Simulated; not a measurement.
**Hf3Te2: relaxation and set-up runs**

Aim: relax Hf3Te2, then run the references that a scan would need.

Program: an electronic-structure code. Level of theory: DFT PBEsol, scalar-relativistic, plane waves, PAW. These are calculated values, not measurements.

2 further runs of the same task are left out: 2 that didn't finish.

### Step 1. The starting structure

Symmetry: I4/mmm, No. 139, tetragonal system. Conventional cell: a = 3.684 Å, b = 3.684 Å, c = 18.717 Å, α = 90.00°, β = 90.00°, γ = 90.00°. Hf (site symmetry 4mm) has 4 Te at 2.92 Å and 4 Hf at 3.13 Å as nearest neighbours. Around Hf (site symmetry 4/mmm) lie 2 Te at 3.04 Å and 8 Hf at 3.13 Å. Te (site symmetry 4mm) has 5 Hf at 2.92 to 3.04 Å as nearest neighbours.

As a file:

```
CELL_PARAMETERS angstrom
-1.84183 1.84183 9.35844
1.84183 -1.84183 9.35844
1.84183 1.84183 -9.35844
ATOMIC_POSITIONS crystal
Hf 0.90759 0.90759 0.00000
Hf 0.09241 0.09241 0.00000
Hf 0.50000 0.50000 0.00000
Te 0.33752 0.33752 0.00000
Te 0.66248 0.66248 0.00000
```

Source of the structure: the Materials Project (structure only).

### Step 2. Probe: one point at the start

input.yaml

```yaml
crystal:
  lattice:
    - [-1.8418260314, 1.8418260314, 9.3584356443]
    - [1.8418260314, -1.8418260314, 9.3584356443]
    - [1.8418260314, 1.8418260314, -9.3584356443]
  atoms:
    - { symbol: Hf, position: [0.9075946, 0.9075946, 0.0] }
    - { symbol: Hf, position: [0.09240541, 0.09240541, 0.0] }
    - { symbol: Hf, position: [0.5, 0.5, 0.0] }
    - { symbol: Te, position: [0.33751677, 0.33751677, 0.0] }
    - { symbol: Te, position: [0.66248323, 0.66248323, 0.0] }
basis:
  ecutwfc: 420
kpoints:
  mp_grid: { grid: [8, 8, 8] }
hamiltonian:
  xc: pbesol
  pseudopotentials: { kind: paw, paw: { folder: soft_1 } }
scf:
  occupations: { method: gaussian, width: 0.1 }
output:
  forces: true
  stress: true
  eigenvalues: true
```

Run with:

```console
$ dft run input.yaml --threads 4 --pin off --max-ram 8192MiB --backend cpu --events-out ev --progress --plain --runs-dir out
```

Standard output, shortened:

```text
[...]
SCF converged after 12 iterations
Free energy (F): -60602.727434 eV
[...]
E sigma→0 (E₀):  -60602.719863 eV
Entropy (-TS):   -0.015143 eV (-3.029 meV/atom)
Fermi energy:    14.333162 eV
[...]
--- Forces (eV/Å), atoms counted from 1 ---
  atom   1  Hf    -0.00000000    -0.00000000     0.11679149
  atom   2  Hf     0.00000000    -0.00000000    -0.11679149
  atom   3  Hf    -0.00000000     0.00000000     0.00000000
  atom   4  Te     0.00000000     0.00000000     0.05966080
  atom   5  Te     0.00000000     0.00000000    -0.05966080
[...]
--- Stress (GPa, compression-positive) ---
       -2.249348       0.000000      -0.000000
        0.000000      -2.249348       0.000000
        0.000000       0.000000      -2.436584
  P = ⅓ Tr σ = -2.3118 GPa (-23.118 kbar)
--- Band table (eV; the first three rows and the last of 59) ---
[...]
```

It took 11 s on 4 threads of Arm Neoverse V2, shared host; peak memory 0.7 GiB.

The probe gives pressure -2.3 GPa, largest force 0.12 eV/Å, gap on this mesh none (metal). By this gap the next run takes a mesh of 14×14×14.

### Step 3. Full relaxation

Edit input.yaml of step 2 so:

```diff
@@ -14,3 +14,3 @@
 kpoints:
-  mp_grid: { grid: [8, 8, 8] }
+  mp_grid: { grid: [14, 14, 14] }
 hamiltonian:
@@ -24 +24,6 @@
   eigenvalues: true
+relax:
+  adjacent_minimum: "off"
+  f_tol: 0.005
+  max_steps: 80
+  cell: { stress_tol: 0.05 }
```

Run with:

```console
$ dft run input.yaml --threads 4 --pin off --max-ram 8192MiB --backend cpu --events-out ev --progress --plain --runs-dir out
```

Standard output:

```text
Warning: <dir> the record states the generating functional pbe (its physics header spells it `PBE`), which answers neither for hamiltonian.xc's functional nor for the pbesol family's — results may be inconsistent (PPs are generated against a specific XC)
Warning: <dir> the record states the generating functional pbe (its physics header spells it `PBE`), which answers neither for hamiltonian.xc's functional nor for the pbesol family's — results may be inconsistent (PPs are generated against a specific XC)
Warning: RAYON_NUM_THREADS=4 ignored (pool sized by the plan → 4); use --threads N
basis.fft_grid_basis auto: the FFT boxes are laid along the combinations [[1, 0, 1], [0, 1, 1], [0, 0, 1]] of the cell's own vectors, 3.684, 3.684 and 9.714 Å long. The dense box has 25×25×72 points. Along the cell's own vectors, as sized, it would have 72×72×72, 8.29 times as many. Of the 16 symmetry operations that the crystal satisfies within crystal.symmetry.tolerance (time reversal apart; of a slab, those that keep its plane) the dense box along the cell's own vectors carries 16, and the one as laid loses 12 of those. basis.fft_grid_basis: typed keeps the cell's own vectors: state it where this run's energies or levels are differenced outside the engine with another run's, or held beside a run that keeps those vectors.
Engine: dft, aarch64-unknown-linux-gnu
Pseudopotentials: kind: paw
Pseudopotential: Hf, paw, valence charge 26, recommended cutoff 420 eV (normal), <dir>
Pseudopotential: Te, paw, valence charge 16, recommended cutoff 420 eV (normal), <dir>
Functional definition: PBEsol
  exchange = pbesol_x
  correlation = pbesol_c
Crystal: 5 atoms, lattice volume = 126.987 Å³
Basis set: ecut = 420 eV, 2499 PW (Γ), FFT grids on a1+a3, a2+a3, a3, exchange–correlation on 50×50×144 points (8 copies of the dense FFT grid, shifted against one another)
Bands: 66, of which v1, the nominal top of the filled ones, is band 55 counted from 1 (54 counted from 0)
Symmetry: 16 space group operations
Space group: I4/mmm (ITA 139), of the structure as read, at distance tolerance 5.0e-5 Å
k-points: 244 of 2744
Non-local potential: Hf, projectors of the file, l = 0: 3, l = 1: 2, l = 2: 2, l = 3: 3
Non-local potential: Te, projectors of the file, l = 0: 2, l = 1: 2, l = 2: 2, l = 3: 1
PAW form: soft (Blöchl's): semilocal exchange-correlation on the pseudo side does not see the compensation charge
PAW frozen core: Hf, regenerated for the run's functional, and the local potential with it (the file was generated under x = pbe(κ = 0.804, μ = 0.2195149727645171), c = pbe(β = 0.06672455060314922))
PAW frozen core: Te, regenerated for the run's functional, and the local potential with it (the file was generated under x = pbe(κ = 0.804, μ = 0.2195149727645171), c = pbe(β = 0.06672455060314922))
PAW one-centre angular grid: Hf, 590 points (default); XC on 64 Gauss nodes
PAW one-centre angular grid: Te, 590 points (default); XC on 64 Gauss nodes
Initial density: superposition of atomic densities (chi_scale 0.1, normalization cell, long waves 14 % of neutral atoms (reshape's long-wave potential 1.14 eV rms, cloud 3.13 Å wide))
Initial wavefunctions: pseudopotential atomic-orbital guess
Functional: x = pbesol(κ = 0.804, μ = 0.12345679012345678), c = pbesol(β = 0.046)
SCF iter   1: F=—  HF=-60631.734212 eV  |F-HF|=—  |Δ(HF+E_count)|=         —  Δρ=1.37e-1  dr2=2.89e2  ethr=3.10e-3  ⟨swp⟩=6.4  Hψ=55127  notcnv=0
preconditioner: auto → LDOS  [metal: Δε(μ)=0.000 eV  Ē_g=19.847 eV  σ=0.100 eV  W_gap=0.00  n_scr=42 (ndim 8)  ℏωp=32.6 eV  f_vac=0.045  D(μ)=1.45/eV (n_scr^D=4)  β→1.0]
SCF iter   2: F=—  HF=-60754.805000 eV  |F-HF|=—  |Δ(HF+E_count)|=    1.23e2  Δρ=5.52e-1  dr2=2.16e3  ethr=3.10e-3  ⟨swp⟩=16.0  Hψ=148770  notcnv=0  defer=1186  recentre
SCF iter   3: F=—  HF=-60606.288789 eV  |F-HF|=—  |Δ(HF+E_count)|=    1.49e2  Δρ=6.09e-2  dr2=1.98e1  ethr=3.10e-3  ⟨swp⟩=12.9  Hψ=121142  notcnv=0  defer=580
SCF iter   4: F=—  HF=-60603.445745 eV  |F-HF|=—  |Δ(HF+E_count)|=    2.84e0  Δρ=4.14e-2  dr2=1.99e0  ethr=3.10e-3  ⟨swp⟩=6.5  Hψ=36750  notcnv=0  defer=904
SCF iter   5: F=—  HF=-60602.896539 eV  |F-HF|=—  |Δ(HF+E_count)|=   5.49e-1  Δρ=2.38e-2  dr2=5.62e-1  ethr=1.81e-3  ⟨swp⟩=3.5  Hψ=34407  notcnv=0  defer=817
SCF iter   6: F=—  HF=-60602.803279 eV  |F-HF|=—  |Δ(HF+E_count)|=   9.33e-2  Δρ=1.17e-2  dr2=1.66e-1  ethr=5.11e-4  ⟨swp⟩=3.6  Hψ=27791  notcnv=0  defer=789
SCF iter   7: F=—  HF=-60602.730664 eV  |F-HF|=—  |Δ(HF+E_count)|=   7.26e-2  Δρ=2.31e-3  dr2=1.09e-2  ethr=1.51e-4  ⟨swp⟩=2.7  Hψ=30662  notcnv=0  defer=777
SCF iter   8: F=—  HF=-60602.729063 eV  |F-HF|=—  |Δ(HF+E_count)|=   1.60e-3  Δρ=1.05e-3  dr2=2.07e-3  ethr=9.87e-6  ⟨swp⟩=2.1  Hψ=23372  notcnv=0  defer=766
SCF iter   9: F=—  HF=-60602.728975 eV  |F-HF|=—  |Δ(HF+E_count)|=   8.87e-5  Δρ=5.33e-4  dr2=2.84e-4  ethr=1.88e-6  ⟨swp⟩=2.1  Hψ=19131  notcnv=0  defer=761
SCF iter  10: F=—  HF=-60602.728866 eV  |F-HF|=—  |Δ(HF+E_count)|=   1.08e-4  Δρ=6.11e-5  dr2=3.13e-6  ethr=2.58e-7  ⟨swp⟩=2.0  Hψ=28323  notcnv=0  defer=758
SCF iter  11: F=—  HF=-60602.728863 eV  |F-HF|=—  |Δ(HF+E_count)|=   3.74e-6  Δρ=2.08e-5  dr2=4.19e-7  ethr=2.85e-9  ⟨swp⟩=2.2  Hψ=28573  notcnv=0  defer=758
SCF iter  12: F=-60602.728863 eV  HF=-60602.728863 eV  |F-HF|=2.43e-8  |Δ(HF+E_count)|=   4.67e-8  Δρ=6.29e-6  dr2=3.46e-8  ethr=9.09e-11  ⟨swp⟩=16.4  Hψ=100956  notcnv=0
SCF 1 converged in 12 iterations: F = -60602.728863 eV  dr2 = 3.46e-8
relax step   1: F+E_penalty+E_count = -60602.72886254 eV  Δ(F+E_penalty+E_count) = +0.000e0 eV  max|allowed force component| = 1.787e-1 eV/Å  Δτ_max = 0.0000 Å  P = -2.306 GPa  Ω = 126.987 Å³  (12 SCF iters, dr2 threshold 1.00e-7 eV, accepted)
[... from here on, the SCF cycles and remarks between the steps are left out ...]
relax step   2: F+E_penalty+E_count = -60602.67854061 eV  Δ(F+E_penalty+E_count) = +5.032e-2 eV  max|allowed force component| = 5.734e-1 eV/Å  Δτ_max = 0.0943 Å  P = +4.634 GPa  Ω = 116.007 Å³  energy of the carried Pulay correction = +3.172e-3 eV  (11 SCF iters, dr2 threshold 5.00e-7 eV, rejected (line search))
relax step   3: F+E_penalty+E_count = -60602.76827086 eV  Δ(F+E_penalty+E_count) = -3.941e-2 eV  max|allowed force component| = 3.223e-2 eV/Å  Δτ_max = 0.0424 Å  P = -0.428 GPa  Ω = 122.883 Å³  energy of the carried Pulay correction = +1.130e-3 eV  (12 SCF iters, accepted)
relax step   4: F+E_penalty+E_count = -60602.78122858 eV  Δ(F+E_penalty+E_count) = -1.296e-2 eV  max|allowed force component| = 7.097e-2 eV/Å  Δτ_max = 0.0773 Å  P = +0.198 GPa  Ω = 119.432 Å³  energy of the carried Pulay correction = +2.131e-3 eV  (10 SCF iters, dr2 threshold 5.00e-7 eV, accepted)
relax step   5: F+E_penalty+E_count = -60602.78241564 eV  Δ(F+E_penalty+E_count) = -1.187e-3 eV  max|allowed force component| = 3.283e-2 eV/Å  Δτ_max = 0.0141 Å  P = +0.079 GPa  Ω = 119.329 Å³  energy of the carried Pulay correction = +2.161e-3 eV  (8 SCF iters, dr2 threshold 3.15e-7 eV, accepted)
relax step   6: F+E_penalty+E_count = -60602.78255746 eV  Δ(F+E_penalty+E_count) = -1.418e-4 eV  max|allowed force component| = 2.693e-4 eV/Å  Δτ_max = 0.0029 Å  P = +0.008 GPa  Ω = 119.355 Å³  energy of the carried Pulay correction = +2.154e-3 eV  (6 SCF iters, dr2 threshold 9.27e-8 eV, accepted)
relax step   7: F+E_penalty+E_count = -60602.78068587 eV  Δ(F+E_penalty+E_count) = +1.872e-3 eV  max|allowed force component| = 5.837e-4 eV/Å  Δτ_max = 0.0000 Å  P = +0.002 GPa  Ω = 119.355 Å³  stress off target by 3.61e-3 GPa  SCF on the basis re-selected at this cell (its energy is not comparable with the rows above)  (9 SCF iters)
basis re-selected at this cell: Δ(F+E_penalty+E_count) = +1.872e-3 eV, ΔP = -0.006 GPa vs the last step (what re-selecting the basis moved, of the pressure what is left beyond the Pulay correction that the steps carried, after the strain that the cell walked since its last selection, with what the two solves' SCF thresholds leave and, on support functions, any second-order correction that the steps lacked; it is no measure of the basis error at this ecutwfc). The dense FFT grid was sized anew with the basis: this SCF ran on 25×25×64 points, the steps before it on 25×25×72, so part of this shift can come from that change (see relax.cell in the input reference). This SCF's stress stands 3.61e-3 GPa from its target on what of the cell is left free (relax.cell.stress_tol is 5.00e-2 GPa) and its largest allowed force component is 5.84e-4 eV/Å (relax.f_tol is 5.00e-3 eV/Å): within both
SCF converged after 9 iterations
Free energy (F): -60602.780686 eV
Harris-Foulkes:  -60602.780686 eV  (|F-HF|=1.46e-11)
Internal energy: -60602.766327 eV  (E = F + TS)
E sigma→0 (E₀):  -60602.773507 eV
Entropy (-TS):   -0.014359 eV (-2.872 meV/atom)
Fermi energy:    15.515094 eV
--- Per-component energies (eV) ---
  E_band       = -547.483005
  E_kinetic    = 1575.688387
  E_local      = -26351.798279  (includes V_loc(G=0)·N_el)
  E_nonlocal   = 334.426183
  E_hartree    = 12921.497374
  E_xc         = -1037.933276
  E_vxc        = -969.447827  (∫ρ·V_xc dr)
  E_paw        = -31917.023152  (= ΣΔE_a)
  E_vpaw       = -979.346498  (= ΣTr[D̂ρ^β])
  E_aug_tail   = 0.000446  (compensation charges beyond the density's cutoff)
  E_ewald      = -16132.126801
  E_core_change = 4.502791  (= ΣΔE_core)
  E_smearing   = -0.014359  (= −TS)
  E_closure    = -0.000000  (closes the sum)
  Σ components = -60602.780686   (vs F -60602.780686, Δ=0.00e0)
--- Forces (eV/Å), atoms counted from 1 ---
  atom   1  Hf     0.00000000    -0.00000000     0.00010631
  atom   2  Hf     0.00000000     0.00000000    -0.00010631
  atom   3  Hf    -0.00000000     0.00000000     0.00000000
  atom   4  Te     0.00000000    -0.00000000    -0.00058373
  atom   5  Te    -0.00000000    -0.00000000     0.00058373
  max |Σ_I F_I| component: 1.17e-17 eV/Å
--- Stress (GPa, compression-positive) ---
        0.003610       0.000000      -0.000000
        0.000000       0.003610       0.000000
        0.000000      -0.000000      -0.001787
  P = ⅓ Tr σ = 0.0018 GPa (0.018 kbar)
--- Band table (eV; the first three rows and the last of 244) ---
  k-point 0: bands = ["-46.4670", "-46.4608", "-45.9149", "-21.4974", "-21.4955", "-21.4879", "-21.4879", "-21.4858", "-21.4846", "-21.4843", "-21.4843", "-21.4797", "-21.4786", "-15.1621", "-15.1431", "-15.1431", "-15.1182", "-15.0775", "-15.0775", "-14.6713", "-14.3930", "-14.3930", "2.3997", "3.1530", "3.5780", "3.5780", "3.5821", "3.5821", "3.5833", "3.5842", "3.5853", "3.5886", "3.5919", "3.5934", "3.5934", "3.5970", "3.5970", "3.6422", "4.1026", "4.1181", "4.1181", "4.1356", "4.1425", "4.1620", "4.1620", "9.0750", "11.9551", "12.1246", "13.2376", "13.7233", "13.7233", "14.2763", "14.2763", "14.4719", "16.6970", "16.7902", "16.7902", "17.2561", "17.4292", "17.6866", "17.8441", "18.1115", "18.1115", "19.1682", "19.6716", "20.5157"]
[... 3 lines left out ...]
--- Relaxed structure (6 steps of the walk, 5 accepted, 1 SCFs on fresh bases) ---
  F+E_penalty+E_count = -60602.78068587 eV   max|allowed force component| = 5.837e-4 eV/Å   (the final SCF, on the basis selected at the relaxed cell)
  cell:  # Å, volume = 119.3548 Å³
    - [-1.8315428478375189, 1.8315428478375189, 8.89499470855442]
    - [1.8315428478375189, -1.8315428478375189, 8.89499470855442]
    - [1.8315428478375189, 1.8315428478375189, -8.89499470855442]
  atoms:
    - { symbol: Hf, position: [0.9044826490887159, 0.9044826490887159, -6.075817400743696e-35] }
    - { symbol: Hf, position: [0.095517350911284, 0.095517350911284, 1.7447891466201592e-35] }
    - { symbol: Hf, position: [0.5, 0.5, -5.316651712960234e-36] }
    - { symbol: Te, position: [0.3308340740222502, 0.3308340740222502, -2.1823724954578406e-36] }
    - { symbol: Te, position: [0.66916592597775, 0.66916592597775, -1.4038423410854652e-34] }
```

Wall time 4.6 min (4 threads of Arm Neoverse V2, shared host); peak memory 1.5 GiB.

The steps of the relaxation:

```csv
step,energy from step 1 (eV/cell),largest force component (eV/Å),pressure (GPa),volume (Å³)
1,0.0000,0.1787,-2.31,126.99
2,0.0503,0.5734,4.63,116.01
3,-0.0394,0.0322,-0.43,122.88
4,-0.0524,0.0710,0.20,119.43
5,-0.0536,0.0328,0.08,119.33
6,-0.0537,0.0003,0.01,119.35
7,-0.0518,0.0006,0.00,119.35
```

Step 1 is the start. Step 7 repeats the geometry before it on a plane-wave basis chosen anew for that cell, so its energy need not be comparable with the rows above. Step 2 was tried and not accepted.

Lengths and angles in the start's conventional setting:

|  | before | after | change |
| --- | --- | --- | --- |
| a (Å) | 3.684 | 3.663 | -0.6 % |
| b (Å) | 3.684 | 3.663 | -0.6 % |
| c (Å) | 18.717 | 17.790 | -5.0 % |
| volume (Å³/atom) | 25.40 | 23.87 | -6.0 % |
| shortest distance (Å) | 2.916 | 2.903 | -0.5 % |
| space group (0.01 Å) | I4/mmm | I4/mmm | same |

Forces and stress were held to the start's 16 operations: a distortion of lower symmetry was not tested.

(Part 1 of 2 ends here.)
